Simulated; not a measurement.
# The series with 47 electrons, Ag to Cf⁵¹⁺

Aim: how levels and radii change as the nucleus grows at a fixed number of electrons, all in [Kr] 4d10 5s1.

The numbers are computed with a radial shooting solver on a logarithmic mesh, Libxc functionals (Dirac Kohn-Sham, PBEsol, spin-unpolarised, spherical densities, finite nucleus), except any that are marked as measured or tabulated.

**1. What is computed**

```
electrons     : 47
ions          : Ag, Sn³⁺, I⁶⁺, Ba⁹⁺, Pr¹²⁺, Sm¹⁵⁺, Tb¹⁸⁺, Er²¹⁺, Lu²⁴⁺, W²⁷⁺, Ir³⁰⁺, Hg³³⁺, Bi³⁶⁺, Rn³⁹⁺, Ac⁴²⁺, U⁴⁵⁺, Am⁴⁸⁺, Cf⁵¹⁺
configuration : [Kr] 4d10 5s1
```

The outer shells:

[Kr] 4d10 5s1
```
[Kr] core
4d [↑↓][↑↓][↑↓][↑↓][↑↓]
5s [↑ ]
```

In the logs a row gives level, spin channel, occupation and eigenvalue; Etot, Ekin, Encl (electron-nucleus), Eh (Hartree) and Exc are energies, all in hartree; err is the last residual, it the number of iterations.

**2. Ag**

Input:

```text
Z 47
configuration [Kr] 4d10 5s1
relativity Dirac
functional pbe_sol,pbe_sol
spin unpolarised
j_filling average
nucleus finite rms 4.5454 fm
c 137.035999084
```

Standard output:

```text
1s1/2   1   2.0000        -929.76441782
2s1/2   1   2.0000        -136.86951943
2p1/2   1   2.0000        -127.21555100
2p3/2   1   4.0000        -120.77799774
3s1/2   1   2.0000         -25.08419984
3p1/2   1   2.0000         -21.24303596
3p3/2   1   4.0000         -20.10687892
3d3/2   1   4.0000         -13.29930904
3d5/2   1   6.0000         -13.07041534
4s1/2   1   2.0000          -3.48777447
4p1/2   1   2.0000          -2.27875663
4p3/2   1   4.0000          -2.09101568
4d3/2   1   4.0000          -0.28638197
4d5/2   1   6.0000          -0.26587334
5s1/2   1   1.0000          -0.16250962
Etot -5314.598310508614
Ekin 5561.208742212354
Encl -12891.388760179056
Eh 2162.4501309629977
Exc -146.8684235049103
err 3.275758220246358e-10
it 15
```

The top filled level is 5s1/2, -4.422 eV.

Sizes of the orbitals, from the radial functions (bohr):

```tsv
level	occupation	energy (eV)	<r>	outermost maximum (interpolated)	90 % within	nodes
3d3/2	4	-361.89	0.3438	0.272	0.545	0
3d5/2	6	-355.66	0.3474	0.275	0.550	0
4s1/2	2	-94.907	0.9119	0.822	1.33	3
4p1/2	2	-62.008	0.9794	0.860	1.45	2
4p3/2	4	-56.899	1.011	0.885	1.50	2
4d3/2	4	-7.793	1.403	1.03	2.29	1
4d5/2	6	-7.235	1.430	1.04	2.34	1
5s1/2	1	-4.422	3.134	2.49	4.81	4
```

The radial density on a logarithmic grid:

```tsv
r (bohr)	4πr²ρ (e/bohr)
0.00143	2.362
0.00221	4.945
0.00343	10.08
0.00532	19.28
0.00826	33.46
0.0128	50.07
0.0198	60.35
0.0307	56.90
0.0476	52.64
0.0739	68.79
0.115	72.21
0.177	51.34
0.275	60.62
0.426	37.78
0.662	16.74
1.03	17.28
1.58	6.861
2.46	1.719
3.82	0.3588
5.93	0.03909
```

**3. Sn³⁺**

Input:

```text
Z 50
configuration [Kr] 4d10 5s1 5p0 6s0
relativity Dirac
functional pbe_sol,pbe_sol
spin unpolarised
j_filling average
nucleus finite rms 4.6519 fm
c 137.035999084
```

Standard output:

```text
1s1/2   1   2.0000       -1066.02776382
2s1/2   1   2.0000        -161.82145234
2p1/2   1   2.0000        -151.25535376
2p3/2   1   4.0000        -142.78618037
3s1/2   1   2.0000         -32.09938885
3p1/2   1   2.0000         -27.80515968
3p3/2   1   4.0000         -26.25870447
3d3/2   1   4.0000         -18.65986618
3d5/2   1   6.0000         -18.34051611
4s1/2   1   2.0000          -5.99706538
4p1/2   1   2.0000          -4.56795210
4p3/2   1   4.0000          -4.28840815
4d3/2   1   4.0000          -2.04629399
4d5/2   1   6.0000          -2.00714853
5s1/2   1   1.0000          -1.32123633
5p1/2   1   0.0000          -1.00398709
5p3/2   1   0.0000          -0.97138925
6s1/2   1   0.0000          -0.54160936
Etot -6174.181036263086
Ekin 6500.441132997949
Encl -14939.2952944815
Eh 2426.33874210713
Exc -161.6656168866636
err 2.3209959731723565e-09
it 14
```

5s1/2 is the highest filled level (-35.953 eV).

**4. I⁶⁺**

Input:

```text
Z 53
configuration [Kr] 4d10 5s1 5p0 6s0
relativity Dirac
functional pbe_sol,pbe_sol
spin unpolarised
j_filling average
nucleus finite rms 4.75 fm
c 137.035999084
```

Standard output:

```text
1s1/2   1   2.0000       -1213.42140873
2s1/2   1   2.0000        -189.78543846
2p1/2   1   2.0000        -178.27397428
2p3/2   1   4.0000        -167.30258993
3s1/2   1   2.0000         -40.51087400
3p1/2   1   2.0000         -35.74765581
3p3/2   1   4.0000         -33.68253200
3d3/2   1   4.0000         -25.27910420
3d5/2   1   6.0000         -24.84458601
4s1/2   1   2.0000          -9.35691069
4p1/2   1   2.0000          -7.68980995
4p3/2   1   4.0000          -7.28303747
4d3/2   1   4.0000          -4.58798943
4d5/2   1   6.0000          -4.52271445
5s1/2   1   1.0000          -3.00036471
5p1/2   1   0.0000          -2.52527699
5p3/2   1   0.0000          -2.45128867
6s1/2   1   0.0000          -1.48188475
Etot -7107.530679607932
Ekin 7532.890503614573
Encl -17145.831030262045
Eh 2681.7532213823342
Exc -176.3433743427952
err 8.931027651921007e-09
it 14
```

The top filled level is 5s1/2, -81.644 eV.

**5. Ba⁹⁺**

Input:

```text
Z 56
configuration [Kr] 4d10 5s1 5p0 6s0
relativity Dirac
functional pbe_sol,pbe_sol
spin unpolarised
j_filling average
nucleus finite rms 4.8378 fm
c 137.035999084
```

Standard output:

```text
1s1/2   1   2.0000       -1372.12909556
2s1/2   1   2.0000        -220.72453446
2p1/2   1   2.0000        -208.23368955
2p3/2   1   4.0000        -194.21136433
3s1/2   1   2.0000         -50.21082112
3p1/2   1   2.0000         -44.96283477
3p3/2   1   4.0000         -42.25036501
3d3/2   1   4.0000         -33.03048700
3d5/2   1   6.0000         -32.45174357
4s1/2   1   2.0000         -13.44051388
4p1/2   1   2.0000         -11.52340735
4p3/2   1   4.0000         -10.94779433
4d3/2   1   4.0000          -7.79661281
4d5/2   1   6.0000          -7.69617921
5s1/2   1   1.0000          -5.12976200
5p1/2   1   0.0000          -4.50147582
5p3/2   1   0.0000          -4.36958917
6s1/2   1   0.0000          -2.74399933
Etot -8115.582907968884
Ekin 8663.035877094962
Encl -19521.949134096776
Eh 2934.38892618305
Exc -191.0585771501204
err 1.0571581333784833e-08
it 13
```

5s1/2 is the highest filled level (-139.59 eV).

**6. Pr¹²⁺**

Input:

```text
Z 59
configuration [Kr] 4d10 5s1 5p0 6s0
relativity Dirac
functional pbe_sol,pbe_sol
spin unpolarised
j_filling average
nucleus finite rms 4.8919 fm
c 137.035999084
```

Standard output:

```text
1s1/2   1   2.0000       -1542.44763238
2s1/2   1   2.0000        -254.69324951
2p1/2   1   2.0000        -241.18730052
2p3/2   1   4.0000        -223.47751918
3s1/2   1   2.0000         -61.17964176
3p1/2   1   2.0000         -55.43086991
3p3/2   1   4.0000         -51.91956372
3d3/2   1   4.0000         -41.87219370
3d5/2   1   6.0000         -41.11548743
4s1/2   1   2.0000         -18.21314246
4p1/2   1   2.0000         -16.03652484
4p3/2   1   4.0000         -15.24286324
4d3/2   1   4.0000         -11.63419835
4d5/2   1   6.0000         -11.48783995
5s1/2   1   1.0000          -7.68826080
5p1/2   1   0.0000          -6.90755120
5p3/2   1   0.0000          -6.69767740
6s1/2   1   0.0000          -4.30668085
Etot -9199.619444055537
Ekin 9896.270340294284
Encl -22076.290574048737
Eh 3186.2797552680067
Exc -205.87896556909328
err 4.842621194325544e-09
it 14
```

Highest occupied level: 5s1/2 at -209.21 eV.

**7. Sm¹⁵⁺**

Input:

```text
Z 62
configuration [Kr] 4d10 5s1 5p0 6s0
relativity Dirac
functional pbe_sol,pbe_sol
spin unpolarised
j_filling average
nucleus finite rms 5.0819 fm
c 137.035999084
```

Standard output:

```text
1s1/2   1   2.0000       -1724.71516628
2s1/2   1   2.0000        -291.77770007
2p1/2   1   2.0000        -277.22083709
2p3/2   1   4.0000        -255.08843111
3s1/2   1   2.0000         -73.42457854
3p1/2   1   2.0000         -67.15893316
3p3/2   1   4.0000         -62.67158577
3d3/2   1   4.0000         -51.78608574
3d5/2   1   6.0000         -50.81262793
4s1/2   1   2.0000         -23.66541466
4p1/2   1   2.0000         -21.22088485
4p3/2   1   4.0000         -20.15108036
4d3/2   1   4.0000         -16.08361282
4d5/2   1   6.0000         -15.87866410
5s1/2   1   1.0000         -10.66838492
5p1/2   1   0.0000          -9.73431658
5p3/2   1   0.0000          -9.42226721
6s1/2   1   0.0000          -6.16126057
Etot -10361.120022333946
Ekin 11238.662879077076
Encl -24817.435196504666
Eh 3438.499217413253
Exc -220.8469223196077
err 3.7328646881364955e-09
it 14
```

The top filled level is 5s1/2, -290.30 eV.

**8. Tb¹⁸⁺**

Input:

```text
Z 65
configuration [Kr] 4d10 5s1 5p0 6s0
relativity Dirac
functional pbe_sol,pbe_sol
spin unpolarised
j_filling average
nucleus finite rms 5.06 fm
c 137.035999084
```

Standard output:

```text
1s1/2   1   2.0000       -1919.36640354
2s1/2   1   2.0000        -332.09206300
2p1/2   1   2.0000        -316.44207610
2p3/2   1   4.0000        -289.04058385
3s1/2   1   2.0000         -86.96794849
3p1/2   1   2.0000         -80.16779646
3p3/2   1   4.0000         -74.49810557
3d3/2   1   4.0000         -62.76396108
3d5/2   1   6.0000         -61.52952782
4s1/2   1   2.0000         -29.79923763
4p1/2   1   2.0000         -27.07848098
4p3/2   1   4.0000         -25.66423343
4d3/2   1   4.0000         -21.13626286
4d5/2   1   6.0000         -20.85799371
5s1/2   1   1.0000         -14.06889164
5p1/2   1   0.0000         -12.97946780
5p3/2   1   0.0000         -12.53639951
6s1/2   1   0.0000          -8.30446285
Etot -11601.895521282375
Ekin 12697.816469133832
Encl -27755.469994894902
Eh 3691.755668946738
Exc -235.9976644680424
err 2.904975427608959e-09
it 14
```

Highest occupied level: 5s1/2 at -382.83 eV.

**9. Er²¹⁺**

Input:

```text
Z 68
configuration [Kr] 4d10 5s1 5p0 6s0
relativity Dirac
functional pbe_sol,pbe_sol
spin unpolarised
j_filling average
nucleus finite rms 5.2516 fm
c 137.035999084
```

Standard output:

```text
1s1/2   1   2.0000       -2126.80327107
2s1/2   1   2.0000        -375.75928488
2p1/2   1   2.0000        -358.97818957
2p3/2   1   4.0000        -325.33600594
3s1/2   1   2.0000        -101.83928492
3p1/2   1   2.0000         -94.48758261
3p3/2   1   4.0000         -87.39642084
3d3/2   1   4.0000         -74.80302101
3d5/2   1   6.0000         -73.25754881
4s1/2   1   2.0000         -36.62219721
4p1/2   1   2.0000         -33.61720484
4p3/2   1   4.0000         -31.77860987
4d3/2   1   4.0000         -26.78795248
4d5/2   1   6.0000         -26.41939568
5s1/2   1   1.0000         -17.89191363
5p1/2   1   0.0000         -16.64457553
5p3/2   1   0.0000         -16.03637891
6s1/2   1   0.0000         -10.73585451
Etot -12923.777443248873
Ekin 14281.384074368008
Encl -30900.369951201406
Eh 3946.5687244484197
Exc -251.3602908638947
err 2.293775127900245e-09
it 14
```

The top filled level is 5s1/2, -486.86 eV.

**10. Lu²⁴⁺**

Input:

```text
Z 71
configuration [Kr] 4d10 5s1 5p0 6s0
relativity Dirac
functional pbe_sol,pbe_sol
spin unpolarised
j_filling average
nucleus finite rms 5.37 fm
c 137.035999084
```

Standard output:

```text
1s1/2   1   2.0000       -2347.56713124
2s1/2   1   2.0000        -422.93270958
2p1/2   1   2.0000        -404.97568396
2p3/2   1   4.0000        -363.97928459
3s1/2   1   2.0000        -118.07825951
3p1/2   1   2.0000        -110.15608736
3p3/2   1   4.0000        -101.36701578
3d3/2   1   4.0000         -87.90351943
3d5/2   1   6.0000         -85.99069727
4s1/2   1   2.0000         -44.14681933
4p1/2   1   2.0000         -40.84908116
4p3/2   1   4.0000         -38.49301338
4d3/2   1   4.0000         -33.03700206
4d5/2   1   6.0000         -32.55877723
5s1/2   1   1.0000         -22.14220598
5p1/2   1   0.0000         -20.73380623
5p3/2   1   0.0000         -19.92039600
6s1/2   1   0.0000         -13.45695859
Etot -14329.042410089216
Ekin 15999.367851572051
Encl -34264.82747024541
Eh 4203.3837422504075
Exc -266.96653366627015
err 1.8403911896351577e-09
it 14
```

Highest occupied level: 5s1/2 at -602.52 eV.

(Continued in part 2 of 2.)

Cost: 18 timed runs behind this took 0.1 to 0.12 s of wall time each (median 0.11 s), on one thread (processor not recorded).
